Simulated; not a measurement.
# SrFe2As2: a trial structure relaxed, part 2 of 3

Where does SrFe2As2 go from the start given, structure reported for this formula (I4/mmm, No. 139)?

DFT PBE, scalar-relativistic, plane waves, PAW.

## Step 3: Rough relaxation on the coarse mesh

Input file input.yaml:

```yaml
crystal:
  lattice:
    - [-1.96215, 1.96215, 6.1822]
    - [1.96215, -1.96215, 6.1822]
    - [1.96215, 1.96215, -6.1822]
  atoms:
    - { symbol: Sr, position: [0.0, 0.0, 0.0] }
    - { symbol: Fe, position: [0.25, 0.75, 0.5], spin: 0.76 }
    - { symbol: Fe, position: [0.75, 0.25, 0.5], spin: 0.76 }
    - { symbol: As, position: [0.36, 0.36, 0.0] }
    - { symbol: As, position: [0.64, 0.64, 0.0] }
basis:
  ecutwfc: 420
kpoints:
  mp_grid: { grid: [6, 6, 6] }
hamiltonian:
  xc: pbe
scf:
  occupations: { method: gaussian, width: 0.1 }
  lower_state_search: "off"
output:
  forces: true
  stress: true
  eigenvalues: true
  populations: true
magnetization:
  spin_polarized: true
relax:
  adjacent_minimum: "off"
  f_tol: 0.04
  max_steps: 70
  cell: { stress_tol: 0.4 }
```

Launch:

```bash
dft run input.yaml --threads 1 --pin off --max-ram 2560MiB --backend cpu --events-out ev --progress --plain --runs-dir out
```

Log:

```text
Warning: RAYON_NUM_THREADS=1 ignored (pool sized by the plan → 1); use --threads N
basis.fft_grid_basis auto: the FFT boxes are laid along the combinations [[1, 0, 1], [0, 1, 1], [0, 0, 1]] of the cell's own vectors, 3.924, 3.924 and 6.776 Å long. The dense box has 27×27×48 points. Along the cell's own vectors, as sized, it would have 48×48×48, 3.16 times as many. Of the 16 symmetry operations that the crystal satisfies within crystal.symmetry.tolerance (time reversal apart; of a slab, those that keep its plane) the dense box along the cell's own vectors carries 16, and the one as laid loses 12 of those. basis.fft_grid_basis: typed keeps the cell's own vectors: state it where this run's energies or levels are differenced outside the engine with another run's, or held beside a run that keeps those vectors.
Engine: dft, aarch64-unknown-linux-gnu
Pseudopotentials: kind: paw
Pseudopotential: Sr, paw, valence charge 10, recommended cutoff 420 eV (normal), Sr.paw
Pseudopotential: Fe, paw, valence charge 16, recommended cutoff 420 eV (normal), Fe.paw
Pseudopotential: As, paw, valence charge 15, recommended cutoff 420 eV (normal), As.paw
Functional definition: PBE
  parameter kappa = 0.804
  parameter beta = 0.06672455060314922
  exchange = pbe_x(kappa = kappa, mu = beta*pi^2/3)
  correlation = pbe_c(beta = beta)
Crystal: 5 atoms, lattice volume = 95.207 Å³
Basis set: ecut = 420 eV, 1897 PW (Γ), FFT grids on a1+a3, a2+a3, a3, exchange–correlation on 54×54×96 points (8 copies of the dense FFT grid, shifted against one another)
Bands: 45, of which v1, the nominal top of the filled ones, is band 36 counted from 1 (35 counted from 0)
Symmetry: 16 space group operations
Space group: I4/mmm (ITA 139), of the structure as read, at distance tolerance 4.6e-5 Å
Magnetic group: BNS 139.531 (UNI 1191), of the structure as read, at distance tolerance 4.6e-5 Å
k-points: 30 of 216
Non-local potential: Sr, projectors of the file, l = 0: 3, l = 1: 2, l = 2: 2
Non-local potential: Fe, projectors of the file, l = 0: 3, l = 1: 2, l = 2: 3, l = 3: 1
Non-local potential: As, projectors of the file, l = 0: 2, l = 1: 2, l = 2: 3, l = 3: 1
PAW form: soft (Blöchl's): semilocal exchange-correlation on the pseudo side does not see the compensation charge
PAW one-centre angular grid: Sr, 110 points (default); XC on 64 Gauss nodes
PAW one-centre angular grid: Fe, 590 points (default); XC on 64 Gauss nodes
PAW one-centre angular grid: As, 590 points (default); XC on 64 Gauss nodes
Initial density: superposition of atomic densities (chi_scale 0.1, normalization cell, long waves kept (reshape's long-wave potential 0.03 eV rms))
Starting moments: Σ|m| = 1.52 μB on 2 of 5 sites
Initial wavefunctions: pseudopotential atomic-orbital guess
Functional: x = pbe(κ = 0.804, μ = 0.2195149727645171), c = pbe(β = 0.06672455060314922)
SCF iter   1: F=—  HF=-22222.554816 eV  |F-HF|=—  |Δ(HF+E_count)|=         —  Δρ=8.79e-2 (↑4.78e-2 ↓8.79e-2)  dr2=2.61e1  dr2_m=4.54e-1  M=0.434 μB ∫|m|=0.780 μB  β_m=0.30  ethr=3.10e-3  ⟨swp⟩=7.8  Hψ=11620  notcnv=0  defer=3
preconditioner: auto → Kerker (q_TF=auto, 2.604 Å⁻¹)  [metal: Δε(μ)=0.009 eV  Ē_g=8.957 eV  σ=0.100 eV  W_gap=0.05  n_scr=32 (ndim 8)  ℏωp=22.2 eV  f_vac=0.000  D(μ)=3.09/eV (n_scr^D=24)]
spin=Collinear: Kerker preconditioning applied to the charge; magnetization (m = ρ↑ − ρ↓) channel mixes plain (no charge-response kernel on spin).
SCF iter   2: F=—  HF=-22221.114043 eV  |F-HF|=—  |Δ(HF+E_count)|=    1.44e0  Δρ=5.86e-2 (↑4.87e-2 ↓5.86e-2)  dr2=7.96e0  dr2_m=5.61e-2  M=1.421 μB ∫|m|=1.530 μB  β_m=1.00  ethr=3.10e-3  ⟨swp⟩=3.2  Hψ=5910  notcnv=0  defer=194
SCF iter   3: F=—  HF=-22220.308954 eV  |F-HF|=—  |Δ(HF+E_count)|=   8.05e-1  Δρ=1.66e-2 (↑1.66e-2 ↓1.59e-2)  dr2=1.24e0  dr2_m=3.69e-2  M=1.080 μB ∫|m|=1.316 μB  β_m=0.30  ethr=3.10e-3  ⟨swp⟩=2.9  Hψ=4428  notcnv=0  defer=188
SCF iter   4: F=—  HF=-22219.969245 eV  |F-HF|=—  |Δ(HF+E_count)|=   3.40e-1  Δρ=7.73e-3 (↑4.86e-3 ↓7.73e-3)  dr2=1.06e-1  dr2_m=6.57e-3  M=1.132 μB ∫|m|=1.365 μB  β_m=1.00  ethr=1.72e-3  ⟨swp⟩=3.0  Hψ=4151  notcnv=0  defer=188
SCF iter   5: F=—  HF=-22219.959873 eV  |F-HF|=—  |Δ(HF+E_count)|=   9.37e-3  Δρ=4.66e-3 (↑3.13e-3 ↓4.66e-3)  dr2=4.23e-2  dr2_m=2.00e-3  M=1.187 μB ∫|m|=1.415 μB  β_m=1.00  ethr=1.47e-4  ⟨swp⟩=2.0  Hψ=3499  notcnv=0  defer=188
SCF iter   6: F=—  HF=-22219.960655 eV  |F-HF|=—  |Δ(HF+E_count)|=   7.82e-4  Δρ=2.81e-3 (↑1.78e-3 ↓2.81e-3)  dr2=1.03e-2  dr2_m=3.99e-4  M=1.198 μB ∫|m|=1.430 μB  β_m=1.00  ethr=5.87e-5  ⟨swp⟩=2.1  Hψ=4978  notcnv=0  defer=185
SCF iter   7: F=—  HF=-22219.958209 eV  |F-HF|=—  |Δ(HF+E_count)|=   2.45e-3  Δρ=9.64e-4 (↑9.64e-4 ↓9.52e-4)  dr2=3.22e-3  dr2_m=1.15e-5  M=1.194 μB ∫|m|=1.432 μB  β_m=0.30  ethr=1.42e-5  ⟨swp⟩=2.0  Hψ=4197  notcnv=0  defer=185
Mixer restart at iter 7: flushing history
spin-set hold released at iteration 7 (site moments contracting): the magnetisation degrees of freedom join the quasi-Newton model from the next iteration; the mixer history was flushed
SCF iter   8: F=—  HF=-22219.959534 eV  |F-HF|=—  |Δ(HF+E_count)|=   1.32e-3  Δρ=8.12e-4 (↑8.12e-4 ↓5.22e-4)  dr2=1.56e-3  dr2_m=1.25e-4  M=1.206 μB ∫|m|=1.444 μB  β_m=0.65  ethr=4.48e-6  ⟨swp⟩=1.0  Hψ=2514  notcnv=0  defer=185
SCF iter   9: F=—  HF=-22219.961801 eV  |F-HF|=—  |Δ(HF+E_count)|=   2.27e-3  Δρ=1.34e-3 (↑1.34e-3 ↓3.75e-4)  dr2=1.70e-3  dr2_m=4.82e-4  M=1.238 μB ∫|m|=1.483 μB  β_m=0.82  ethr=2.17e-6  ⟨swp⟩=2.1  Hψ=4537  notcnv=0  defer=185
SCF iter  10: F=—  HF=-22219.963685 eV  |F-HF|=—  |Δ(HF+E_count)|=   1.88e-3  Δρ=3.46e-3 (↑8.73e-4 ↓3.46e-3)  dr2=1.75e-2  dr2_m=1.66e-3  M=1.297 μB ∫|m|=1.544 μB  β_m=0.39  ethr=2.17e-6  ⟨swp⟩=2.0  Hψ=4886  notcnv=0  defer=185  recentre
SCF iter  11: F=—  HF=-22219.962233 eV  |F-HF|=—  |Δ(HF+E_count)|=   1.45e-3  Δρ=1.04e-3 (↑5.30e-4 ↓1.04e-3)  dr2=3.20e-4  dr2_m=5.25e-4  M=1.279 μB ∫|m|=1.531 μB  β_m=0.35  ethr=2.17e-6  ⟨swp⟩=2.0  Hψ=4572  notcnv=0  defer=185
SCF iter  12: F=—  HF=-22219.962537 eV  |F-HF|=—  |Δ(HF+E_count)|=   3.04e-4  Δρ=4.65e-4 (↑4.65e-4 ↓3.49e-4)  dr2=2.23e-5  dr2_m=1.41e-4  M=1.309 μB ∫|m|=1.572 μB  β_m=0.74  ethr=4.44e-7  ⟨swp⟩=2.8  Hψ=4575  notcnv=0  defer=185
SCF iter  13: F=—  HF=-22219.962700 eV  |F-HF|=—  |Δ(HF+E_count)|=   1.64e-4  Δρ=1.32e-4 (↑1.32e-4 ↓8.62e-5)  dr2=3.41e-5  dr2_m=1.31e-6  M=1.345 μB ∫|m|=1.622 μB  β_m=0.72  ethr=3.10e-8  ⟨swp⟩=2.8  Hψ=5052  notcnv=0  defer=185
SCF iter  14: F=—  HF=-22219.962692 eV  |F-HF|=—  |Δ(HF+E_count)|=   8.64e-6  Δρ=9.66e-5 (↑3.41e-5 ↓9.66e-5)  dr2=2.57e-5  dr2_m=1.19e-6  M=1.346 μB ∫|m|=1.623 μB  β_m=0.72  ethr=3.10e-8  ⟨swp⟩=2.0  Hψ=4252  notcnv=0  defer=186
SCF iter  15: F=—  HF=-22219.962692 eV  |F-HF|=—  |Δ(HF+E_count)|=   8.28e-7  Δρ=1.04e-4 (↑4.88e-5 ↓1.04e-4)  dr2=2.91e-5  dr2_m=8.40e-7  M=1.346 μB ∫|m|=1.623 μB  β_m=0.76  ethr=3.10e-8  ⟨swp⟩=1.0  Hψ=2514  notcnv=0  defer=186
SCF iter  16: F=—  HF=-22219.962691 eV  |F-HF|=—  |Δ(HF+E_count)|=   1.84e-6  Δρ=1.85e-5 (↑1.14e-5 ↓1.85e-5)  dr2=1.19e-6  dr2_m=2.62e-8  M=1.345 μB ∫|m|=1.623 μB  β_m=0.67  ethr=3.10e-8  ⟨swp⟩=1.7  Hψ=2639  notcnv=0  defer=186
iter 17 did not close the SCF: its close was put off for a magnetic moment that had not settled (scf_convergence_deferred on its scf_iter line)
SCF iter  17: F=-22219.962690 eV  HF=-22219.962691 eV  |F-HF|=7.14e-8  |Δ(HF+E_count)|=   7.33e-8  Δρ=6.50e-6 (↑4.39e-6 ↓6.50e-6)  dr2=9.86e-8  dr2_m=5.19e-9  M=1.345 μB ∫|m|=1.622 μB  β_m=0.81  ethr=1.39e-10  ⟨swp⟩=10.7  Hψ=12649  notcnv=0
iter 18 did not close the SCF: its close was put off until two iterations running show no level that it waits for move by more than its bar (scf_convergence_deferred on its scf_iter line)
SCF iter  18: F=-22219.962691 eV  HF=-22219.962691 eV  |F-HF|=4.66e-9  |Δ(HF+E_count)|=   2.99e-9  Δρ=1.72e-6 (↑1.10e-6 ↓1.72e-6)  dr2=7.07e-9  dr2_m=2.96e-10  M=1.345 μB ∫|m|=1.623 μB  β_m=0.90  ethr=1.37e-10  ⟨swp⟩=2.0  Hψ=7736  notcnv=0
SCF iter  19: F=-22219.962691 eV  HF=-22219.962691 eV  |F-HF|=1.82e-11  |Δ(HF+E_count)|=  5.09e-11  Δρ=3.26e-7 (↑1.80e-7 ↓3.26e-7)  dr2=2.25e-10  dr2_m=2.08e-11  M=1.345 μB ∫|m|=1.623 μB  ethr=9.82e-12  ⟨swp⟩=2.0  Hψ=6316  notcnv=0
SCF 1 converged in 19 iterations: F = -22219.962691 eV  dr2 = 2.25e-10
relax step   1: F+E_penalty+E_count = -22219.96269057 eV  Δ(F+E_penalty+E_count) = +0.000e0 eV  max|allowed force component| = 9.345e-1 eV/Å  Δτ_max = 0.0000 Å  P = -4.692 GPa  Ω = 95.207 Å³  (19 SCF iters, dr2 threshold 1.00e-7 eV, accepted)
[... from here on, the SCF cycles and remarks between the steps are left out ...]
relax step   2: F+E_penalty+E_count = -22220.06030030 eV  Δ(F+E_penalty+E_count) = -9.761e-2 eV  max|allowed force component| = 4.963e-1 eV/Å  Δτ_max = 0.0370 Å  P = -1.872 GPa  Ω = 93.064 Å³  energy of the carried Pulay correction = +3.853e-4 eV  (12 SCF iters, dr2 threshold 5.00e-7 eV, accepted)
relax step   3: F+E_penalty+E_count = -22220.11302393 eV  Δ(F+E_penalty+E_count) = -5.272e-2 eV  max|allowed force component| = 1.401e-2 eV/Å  Δτ_max = 0.0532 Å  P = +0.388 GPa  Ω = 91.956 Å³  energy of the carried Pulay correction = +5.881e-4 eV  (16 SCF iters, dr2 threshold 5.00e-7 eV, accepted)
relax step   4: F+E_penalty+E_count = -22220.12965774 eV  Δ(F+E_penalty+E_count) = -1.663e-2 eV  max|allowed force component| = 3.228e-1 eV/Å  Δτ_max = 0.0209 Å  P = +1.163 GPa  Ω = 91.120 Å³  energy of the carried Pulay correction = +7.426e-4 eV  (13 SCF iters, dr2 threshold 5.00e-7 eV, accepted)
relax step   5: F+E_penalty+E_count = -22220.13900446 eV  Δ(F+E_penalty+E_count) = -9.347e-3 eV  max|allowed force component| = 3.418e-2 eV/Å  Δτ_max = 0.0243 Å  P = +0.465 GPa  Ω = 90.803 Å³  energy of the carried Pulay correction = +8.017e-4 eV  (12 SCF iters, dr2 threshold 5.00e-7 eV, accepted)
relax step   6: F+E_penalty+E_count = -22220.13935961 eV  Δ(F+E_penalty+E_count) = -3.552e-4 eV  max|allowed force component| = 8.800e-5 eV/Å  Δτ_max = 0.0022 Å  P = -0.204 GPa  Ω = 91.399 Å³  energy of the carried Pulay correction = +6.909e-4 eV  (10 SCF iters, dr2 threshold 5.00e-7 eV, accepted)
relax step   7: F+E_penalty+E_count = -22220.13877130 eV  Δ(F+E_penalty+E_count) = +5.883e-4 eV  max|allowed force component| = 3.212e-5 eV/Å  Δτ_max = 0.0000 Å  P = -0.199 GPa  Ω = 91.399 Å³  stress off target by 2.14e-1 GPa  SCF on the basis re-selected at this cell (its energy is not comparable with the rows above)  (7 SCF iters)
basis re-selected at this cell: Δ(F+E_penalty+E_count) = +5.883e-4 eV, ΔP = +0.005 GPa vs the last step (what re-selecting the basis moved, of the pressure what is left beyond the Pulay correction that the steps carried, after the strain that the cell walked since its last selection, with what the two solves' SCF thresholds leave and, on support functions, any second-order correction that the steps lacked; it is no measure of the basis error at this ecutwfc). The dense FFT grid was sized anew with the basis: this SCF ran on 27×27×45 points, the steps before it on 27×27×48, so part of this shift can come from that change (see relax.cell in the input reference). This SCF's stress stands 2.14e-1 GPa from its target on what of the cell is left free (relax.cell.stress_tol is 4.00e-1 GPa) and its largest allowed force component is 3.21e-5 eV/Å (relax.f_tol is 4.00e-2 eV/Å): within both
SCF converged after 7 iterations
Magnetization: -0.0000 μB (36.0000 up, 36.0000 down)
Absolute magnetization: 0.0000 μB (∫|ρ↑−ρ↓|, with the PAW one-centre terms)
Spin contamination: 0.0000 ħ² per cell (⟨S²⟩ above its minimum at these occupations)
Per-site moments (μB) at R_I (Å): [(3.3206592193153376e-7, 1.355071249175103), (-6.713723259872877e-6, 0.9549959945778524), (-6.713723259840535e-6, 0.9549959945778524), (4.147603669156961e-7, 0.9549959945778524), (4.1476036682416835e-7, 0.9549959945778524)]
Free energy (F): -22220.138771 eV
Harris-Foulkes:  -22220.138771 eV  (|F-HF|=9.82e-11)
Internal energy: -22220.124822 eV  (E = F + TS)
E sigma→0 (E₀):  -22220.131797 eV
Entropy (-TS):   -0.013949 eV (-2.790 meV/atom)
Fermi energy:    13.030256 eV
--- Per-component energies (eV) ---
  E_band       = -1026.731528
  E_kinetic    = 1166.338671
  E_local      = -10961.718885  (includes V_loc(G=0)·N_el)
  E_nonlocal   = -702.751139
  E_hartree    = 5139.548971
  E_xc         = -570.986105
  E_vxc        = -629.069309  (∫ρ·V_xc dr)
  E_paw        = -9099.797632  (= ΣΔE_a)
  E_vpaw       = -178.633129  (= ΣTr[D̂ρ^β])
  E_aug_tail   = 0.001767  (compensation charges beyond the density's cutoff)
  E_ewald      = -7190.760470
  E_smearing   = -0.013949  (= −TS)
  E_closure    = 0.000000  (closes the sum)
  Σ components = -22220.138771   (vs F -22220.138771, Δ=0.00e0)
--- Forces (eV/Å), atoms counted from 1 ---
  atom   1  Sr    -0.00000000    -0.00000000    -0.00000000
  atom   2  Fe     0.00000000     0.00000000     0.00000000
  atom   3  Fe    -0.00000000     0.00000000    -0.00000000
  atom   4  As     0.00000000    -0.00000000    -0.00003212
  atom   5  As    -0.00000000    -0.00000000     0.00003212
  max |Σ_I F_I| component: 5.75e-18 eV/Å
--- Stress (GPa, compression-positive) ---
       -0.214463       0.000000       0.000000
        0.000000      -0.214463      -0.000000
        0.000000       0.000000      -0.167898
  P = ⅓ Tr σ = -0.1989 GPa (-1.989 kbar)
--- Band table (eV; the first three rows and the last of 60) ---
  k-point 0 ↑: bands = ["-73.4479", "-73.4343", "-39.6560", "-39.6560", "-39.5831", "-39.5831", "-39.4295", "-39.4132", "-22.4759", "-22.4759", "-22.4758", "-22.4758", "-22.4750", "-22.4668", "-22.4664", "-22.4605", "-22.4574", "-22.4447", "-22.4423", "-4.5091", "-4.4737", "-4.4737", "0.3332", "2.3041", "7.5383", "9.4415", "9.6508", "9.6508", "10.1959", "10.1959", "10.7114", "12.3629", "12.4022", "12.8845", "12.9826", "12.9826", "13.6180", "13.8598", "15.5991", "15.5991", "15.7303", "16.8497", "17.6969", "17.8531", "18.0056"]
[... 3 lines left out ...]
--- Relaxed structure (6 steps of the walk, 6 accepted, 1 SCFs on fresh bases) ---
  F+E_penalty+E_count = -22220.13877130 eV   max|allowed force component| = 3.212e-5 eV/Å   (the final SCF, on the basis selected at the relaxed cell)
  cell:  # Å, volume = 91.3993 Å³
    - [-1.9831847388804578, 1.9831847388804578, 5.809738717851137]
    - [1.9831847388804578, -1.9831847388804578, 5.809738717851137]
    - [1.9831847388804578, 1.9831847388804578, -5.809738717851137]
  atoms:
    - { symbol: Sr, position: [1.192548732312354e-19, 1.1925487323123541e-19, 1.082762005912988e-34] }
    - { symbol: Fe, position: [0.25000000000000006, 0.7499999999999999, 0.49999999999999994] }
    - { symbol: Fe, position: [0.7499999999999999, 0.25000000000000006, 0.49999999999999994] }
    - { symbol: As, position: [0.3528025919908521, 0.3528025919908521, -1.7564869528979102e-34] }
    - { symbol: As, position: [0.6471974080091478, 0.6471974080091478, -2.0276284184360624e-34] }
--- Löwdin populations: 5 sites ---
  site symbol       q [e]    m [muB]
     0     Sr      8.4120     0.0000
     1     Fe     15.7682    -0.0000
     2     Fe     15.7682    -0.0000
     3     As     15.6012     0.0000
     4     As     15.6012     0.0000
  spilling = 0.011795 (of n_electrons = 72.000000)
```

Wall time 3.9 min (1 thread of Arm Neoverse V1, shared host); peak memory 0.53 GiB.

Relaxation path:

```
step  energy from step 1 (eV/cell)  largest force component (eV/Å)  pressure (GPa)  volume (Å³)
   1                        0.0000                          0.9345           -4.69        95.21
   2                       -0.0976                          0.4963           -1.87        93.06
   3                       -0.1503                          0.0140            0.39        91.96
   4                       -0.1670                          0.3228            1.16        91.12
   5                       -0.1763                          0.0342            0.47        90.80
   6                       -0.1767                          0.0001           -0.20        91.40
   7                       -0.1761                          0.0000           -0.20        91.40
```

Step 1 is the start. Step 7 repeats the geometry before it on a plane-wave basis chosen anew for that cell, so its energy need not be comparable with the rows above.

Lengths and angles in the start's conventional setting:

|  | before | after | change |
| --- | --- | --- | --- |
| a (Å) | 3.924 | 3.966 | +1.1 % |
| b (Å) | 3.924 | 3.966 | +1.1 % |
| c (Å) | 12.364 | 11.619 | -6.0 % |
| volume (Å³/atom) | 19.04 | 18.28 | -4.0 % |
| shortest distance (Å) | 2.387 | 2.315 | -3.0 % |
| space group (0.01 Å) | I4/mmm | I4/mmm | same |

Forces and stress were held to the start's 16 operations: a distortion of lower symmetry was not tested.

Site by site:

```tsv
atom	Löwdin electrons
Sr1	8.41
Fe2	15.77
Fe3	15.77
As4	15.60
As5	15.60
```

The Löwdin counts miss 0.85 of the 72 electrons, which the atomic orbitals do not span, so they are no charges.

(Continued in part 3 of 3.)
